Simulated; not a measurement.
**Sb3Au and its elements: formation energy from the elements from a Python script**

Is Sb3Au stable against its elements? A script is to give a formation energy from the elements; the system is Sb3Au and its elements.


Computed with the Python package of the program. Level of theory: DFT PBEsol, plane waves, PAW.

**Measured values to compare with.**

From “Mechanisms for carbon adsorption on Au(110)-(2*1): A work function analysis”, 2018, arxiv:1805.06931, for a bulk crystal of Au at 298 K: lattice constant a 4.078 Å.

The runs below are set against these values where they give the same quantity.

## 1. Starting point

Sb3Au P4/mmm: Symmetry: P4/mmm, No. 123, tetragonal system. The conventional cell has a = 3.063 Å, b = 3.063 Å, c = 11.815 Å, α = 90.00°, β = 90.00°, γ = 90.00°. Around Sb (site symmetry 4mm) lie 1 Au at 2.73 Å and 5 Sb at 3.06 to 3.18 Å. Sb (site symmetry 4/mmm) is surrounded by 6 Sb at 3.06 to 3.18 Å. Around Au (site symmetry 4/mmm) lie 2 Sb at 2.73 Å and 4 Au at 3.06 Å.

Sb R-3m: Symmetry: R-3m, No. 166, trigonal system. The conventional cell has a = 4.308 Å, b = 4.308 Å, c = 11.274 Å, α = 90.00°, β = 90.00°, γ = 120.00°. Around Sb (site symmetry 3m) lie 3 Sb at 2.91 Å.

Au Fm-3m: It takes space group Fm-3m (No. 225, cubic). Conventional cell: a = 4.070 Å, b = 4.070 Å, c = 4.070 Å, α = 90.00°, β = 90.00°, γ = 90.00°. Au (site symmetry m-3m) is surrounded by 12 Au at 2.88 Å.

No structure file is read: the coordinates are typed or built in the script.

## 2. The script

The input, formation_sb3au.py:

```python
# -*- coding: utf-8 -*-
"""Formation energy of Sb3Au from the elements, after relaxing cells and atoms."""

from collections import Counter
import warnings

import dft as az
import numpy as np

PHASES = {
    "Sb3Au": (
        [(3.06319, 0.0, 0.0), (0.0, 3.06319, 0.0), (0.0, 0.0, 11.81513)],
        [
            ("Sb", (0.0, 0.0, 0.23122)),
            ("Sb", (0.0, 0.0, 0.5)),
            ("Sb", (0.0, 0.0, 0.76878)),
            ("Au", (0.0, 0.0, 0.0)),
        ],
    ),
    "Sb": (
        [(2.1542, 1.24373, 3.758), (-2.1542, 1.24373, 3.758), (0.0, -2.48746, 3.758)],
        [
            ("Sb", (0.23349, 0.23349, 0.23349)),
            ("Sb", (0.76651, 0.76651, 0.76651)),
        ],
    ),
    "Au": (
        [(0.0, 2.035, 2.035), (2.035, 0.0, 2.035), (2.035, 2.035, 0.0)],
        [
            ("Au", (0.0, 0.0, 0.0)),
        ],
    ),
}


def build(vectors, sites):
    crystal = az.Crystal(lattice=az.Lattice.of(vectors))
    for symbol, position in sites:
        crystal = crystal.atom(symbol, position)
    return crystal


def solve(name, crystal):
    calc = (
        crystal.calculation()
        .functional(az.Functional.PBESOL)
        .mixing("broyden", beta=0.3)
        .basis(630, xc_grid=3)
        .accuracy("low")
        .kpoints(spacing=0.26)
        .occupations("fermi_dirac", width=0.1)
        .stress()
    )
    calc = calc.relax(force_tolerance=0.03, max_steps=60, cell=True)
    return calc.run()


def counts(outcome):
    return Counter(site.symbol for site in outcome.lattice.sites)

def formation_energy(outcome, mu):
    n = counts(outcome)
    return (outcome.report["energy_sigma0_ev"] - sum(k * mu[element] for element, k in n.items())) / sum(n.values())


def volume_per_atom(outcome):
    return abs(np.linalg.det(outcome.lattice.cell_ang)) / len(outcome.lattice.sites)

warnings.simplefilter("ignore", az.DeckWarning)

phases = {name: build(*cell) for name, cell in PHASES.items()}

done = {name: solve(name, crystal) for name, crystal in phases.items()}

# energy of one atom in its reference phase
references = {"Sb": "Sb", "Au": "Au"}
mu = {element: done[name].report["energy_sigma0_ev"] / len(done[name].lattice.sites) for element, name in references.items()}

target = done["Sb3Au"]
heat = formation_energy(target, mu)
n = counts(target)
print("cell content:", dict(n), " volume", round(volume_per_atom(target), 3), "A^3/atom")
print("formation energy", round(heat, 4), "eV/atom,", round(heat * sum(n.values()), 4), "eV per cell")
print("bound against the elements" if heat < 0 else "unbound against the elements")
```

## 3. What the engine is handed

The package turns the script's settings into the engine's input (first run):

```yaml
crystal:
  lattice:
    - [3.06319, 0.0, 0.0]
    - [0.0, 3.06319, 0.0]
    - [0.0, 0.0, 11.81513]
  atoms:
    - { symbol: Sb, position: [0.0, 0.0, 0.23122] }
    - { symbol: Sb, position: [0.0, 0.0, 0.5] }
    - { symbol: Sb, position: [0.0, 0.0, 0.76878] }
    - { symbol: Au, position: [0.0, 0.0, 0.0] }
accuracy: low
basis:
  ecutwfc: 630.0
  xc_grid: 3
kpoints:
  mp_grid:
    kspacing: 0.26
hamiltonian:
  xc: pbesol
scf:
  mixing:
    algorithm: broyden
    beta: 0.3
  occupations:
    method: fermi_dirac
    width: 0.1
relax:
  f_tol: 0.03
  max_steps: 60
  cell: {}
output:
  stress: true
```

## 4. The run

Launch:

```
$ python formation_sb3au.py
```

Output:

```text
cell content: {<Element.SB: 'Sb'>: 3, <Element.AU: 'Au'>: 1}  volume 26.315 A^3/atom
formation energy 0.0994 eV/atom, 0.3977 eV per cell
unbound against the elements
```

Run time: 2 min. Hardware: 1 thread of Arm Neoverse V1, shared host; peak memory 0.63 GiB.

## 5. Inputs of later runs

The engine's inputs for the other runs:

Run 2, against run 1:

```diff
@@ -3,3 +3,3 @@
-    - [3.06319, 0.0, 0.0]
-    - [0.0, 3.06319, 0.0]
-    - [0.0, 0.0, 11.81513]
+    - [2.1542, 1.24373, 3.758]
+    - [-2.1542, 1.24373, 3.758]
+    - [0.0, -2.48746, 3.758]
@@ -7,4 +7,2 @@
-    - { symbol: Sb, position: [0.0, 0.0, 0.23122] }
-    - { symbol: Sb, position: [0.0, 0.0, 0.5] }
-    - { symbol: Sb, position: [0.0, 0.0, 0.76878] }
-    - { symbol: Au, position: [0.0, 0.0, 0.0] }
+    - { symbol: Sb, position: [0.23349, 0.23349, 0.23349] }
+    - { symbol: Sb, position: [0.76651, 0.76651, 0.76651] }
```

Run 3, against run 1:

```diff
@@ -3,3 +3,3 @@
-    - [3.06319, 0.0, 0.0]
-    - [0.0, 3.06319, 0.0]
-    - [0.0, 0.0, 11.81513]
+    - [0.0, 2.035, 2.035]
+    - [2.035, 0.0, 2.035]
+    - [2.035, 2.035, 0.0]
@@ -7,3 +6,0 @@
-    - { symbol: Sb, position: [0.0, 0.0, 0.23122] }
-    - { symbol: Sb, position: [0.0, 0.0, 0.5] }
-    - { symbol: Sb, position: [0.0, 0.0, 0.76878] }
```

## 6. What each run gave

From the records of these 3 runs:

```
run           system  space group at the end  energy (eV/atom)  from the elements (meV/atom)  final volume (Å³/atom)  pressure (GPa)  SCF cycles in all  CPU time (s)
  1  Sb3Au (4 atoms)                  P4/mmm        -8057.7495                          99.4                   26.32            0.01                 59            95
  2     Sb (2 atoms)                    R-3m        -6408.0957                           0.0                   29.87            0.02                 21            19
  3      Au (1 atom)                   Fm-3m       -13007.1088                           0.0                   17.00            0.00                 23           4.9
```

Energies are extrapolated to zero smearing width, as in the script. Totals carry meaning only in balanced differences at one level of theory.

## 7. The relaxation of run 1, step by step

The steps of the relaxation:

| step | energy from step 1 (eV/cell) | largest force component (eV/Å) | pressure (GPa) | volume (Å³) |
| --- | --- | --- | --- | --- |
| 1 | 0.0000 | 0.0897 | -3.30 | 110.86 |
| 2 | 0.0004 | 0.1049 | 4.08 | 100.02 |
| 3 | -0.0609 | 0.0011 | -0.49 | 106.00 |
| 4 | -0.0624 | 0.0034 | -0.01 | 105.28 |
| 5 | -0.0624 | 0.0015 | 0.01 | 105.26 |
| 6 | -0.0623 | 0.0015 | 0.01 | 105.26 |

Step 1 is the start. Step 6 repeats the geometry before it on a plane-wave basis chosen anew for that cell, so its energy need not be comparable with the rows above. Step 2 was tried and not accepted.

|  | before | after | change |
| --- | --- | --- | --- |
| a (Å) | 3.063 | 3.019 | -1.5 % |
| b (Å) | 3.063 | 3.019 | -1.5 % |
| c (Å) | 11.815 | 11.551 | -2.2 % |
| volume (Å³/atom) | 27.72 | 26.32 | -5.1 % |
| shortest distance (Å) | 2.732 | 2.686 | -1.7 % |
| space group (0.01 Å) | P4/mmm | P4/mmm | same |

The run keeps the 16 symmetry operations of the start, so it could not have lowered the symmetry.

## 8. The relaxation of run 3, step by step

Step by step:

| step | energy from step 1 (eV/cell) | largest force component (eV/Å) | pressure (GPa) | volume (Å³) |
| --- | --- | --- | --- | --- |
| 1 | 0.0000 | 0.0000 | 1.58 | 16.85 |
| 2 | 0.0016 | 0.0000 | -2.68 | 17.28 |
| 3 | -0.0007 | 0.0000 | -0.06 | 17.01 |
| 4 | -0.0007 | 0.0000 | 0.00 | 17.00 |
| 5 | -0.0007 | 0.0000 | 0.00 | 17.00 |

Step 1 is the start. Step 5 repeats the geometry before it on a plane-wave basis chosen anew for that cell, so its energy need not be comparable with the rows above. Step 2 was tried and not accepted.

Lengths and angles in the start's conventional setting:

|  | before | after | change |
| --- | --- | --- | --- |
| a (Å) | 4.070 | 4.082 | +0.3 % |
| b (Å) | 4.070 | 4.082 | +0.3 % |
| c (Å) | 4.070 | 4.082 | +0.3 % |
| volume (Å³/atom) | 16.85 | 17.00 | +0.9 % |
| shortest distance (Å) | 2.878 | 2.886 | +0.3 % |
| space group (0.01 Å) | Fm-3m | Fm-3m | same |

The run keeps the 48 symmetry operations of the start, so it could not have lowered the symmetry.

## 9. Outcome

```
                                 quantity        value
                            runs compared            3
energy of Sb3Au (run 1) from the elements  99 meV/atom
```

What this shows: No cell tried lies below the elements: the best, Sb3Au, is 99 meV/atom above them. Temperature and entropy of mixing are left out. In run 1, over 3 moves the cell shrank by 5.1 % in volume, and the space group stayed P4/mmm. A measured lattice constant a of Au is 4.078 Å (298 K; quoted in “Mechanisms for carbon adsorption on Au(110)-(2*1): A work function analysis”, 2018, arxiv:1805.06931); the calculated 4.082 Å misses it by +0.1 %. That is the cell relaxed with PBEsol, without thermal expansion or zero-point motion. In run 3, the volume grew by 0.9 % over 2 moves, and the space group stayed Fm-3m. For the metals among these cells the mesh is coarse, so their volumes and pressures are rough. Spin-orbit coupling, which matters for elements this heavy, is left out. The compound is the structure given, not necessarily its lowest; energies are at zero temperature, with no correction for gases. A semilocal functional's error on such energies is often 0.05 to 0.1 eV an atom, and 0.1 to 0.3 eV against gases such as O2 or F2.
